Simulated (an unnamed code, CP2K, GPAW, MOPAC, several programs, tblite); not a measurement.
**InSe: cheap methods against density-functional theory**

Aim: run InSe through methods of unlike cost and see what each gets.

Program: MOPAC, CP2K, the unnamed code, GPAW (versions at each run). Level of theory: no spin polarisation, static lattice; gaps from single points on the cell relaxed beforehand with r²SCAN+rVV10. These are calculated values, not measurements.

### Step 1. Starting point

The structure is hexagonal, space group P-6m2 (No. 187). Conventional cell: a = 4.020 Å, b = 4.020 Å, c = 16.835 Å, α = 90.00°, β = 90.00°, γ = 120.00°. Around In (site symmetry 3m) lie 3 Se at 2.64 Å and 1 In at 2.79 Å. Se (site symmetry 3m) is surrounded by 3 In at 2.64 Å.

Coordinates:

```
In Se
1.0
     4.02040    0.00000    0.00000
    -2.01020    3.48176    0.00000
     0.00000    0.00000   16.83531
In Se
4 4
Cartesian
  0.0000 0.0000 9.8104
  0.0000 0.0000 7.0249
  0.0000 2.3212 15.4426
  0.0000 2.3212 1.3927
  2.0102 1.1606 14.1756
  2.0102 1.1606 2.6597
  0.0000 2.3212 11.0768
  0.0000 2.3212 5.7585
```

The structure type (database structure) is imposed and need not be the compound's stable one.

**Question.** The methods are PM6, PM7, PBE/DZVP, PBE/SZV, coarse PBE, GLLB-SC, PBE, r2SCAN. What gap does r2SCAN give on this cell, and which other methods (full PBE left aside) come nearest to r2SCAN and farthest in gap?

| quantity | value |
| --- | --- |
| r2SCAN | gap 0.83 eV |
| gap: nearest and farthest of the other methods | GLLB-SC (+0.17 eV), PM7 (+4.99 eV) |

What this shows: For the gap, of the 6 methods compared (full PBE left aside), GLLB-SC comes nearest to r2SCAN and PM7 is farthest. A minimal basis or a coarse cutoff and mesh shifts results by its own error, so closeness to r2SCAN can be chance. Cluster runs see only the k-points that fold onto the zone centre, so their gaps can miss the band edges. GLLB-SC is compared with its derivative discontinuity added. No r2SCAN modulus is at hand, so moduli aren't ranked. CPU: 2.8 min (r2SCAN). r2SCAN is a yardstick, not the truth: it usually gives gaps below the measured ones. Spin-orbit coupling is left out throughout.

Hardware used for the timed runs behind this: 1 to 2 threads of Arm Neoverse V1. The hosts were shared, and the unnamed code was a development build.
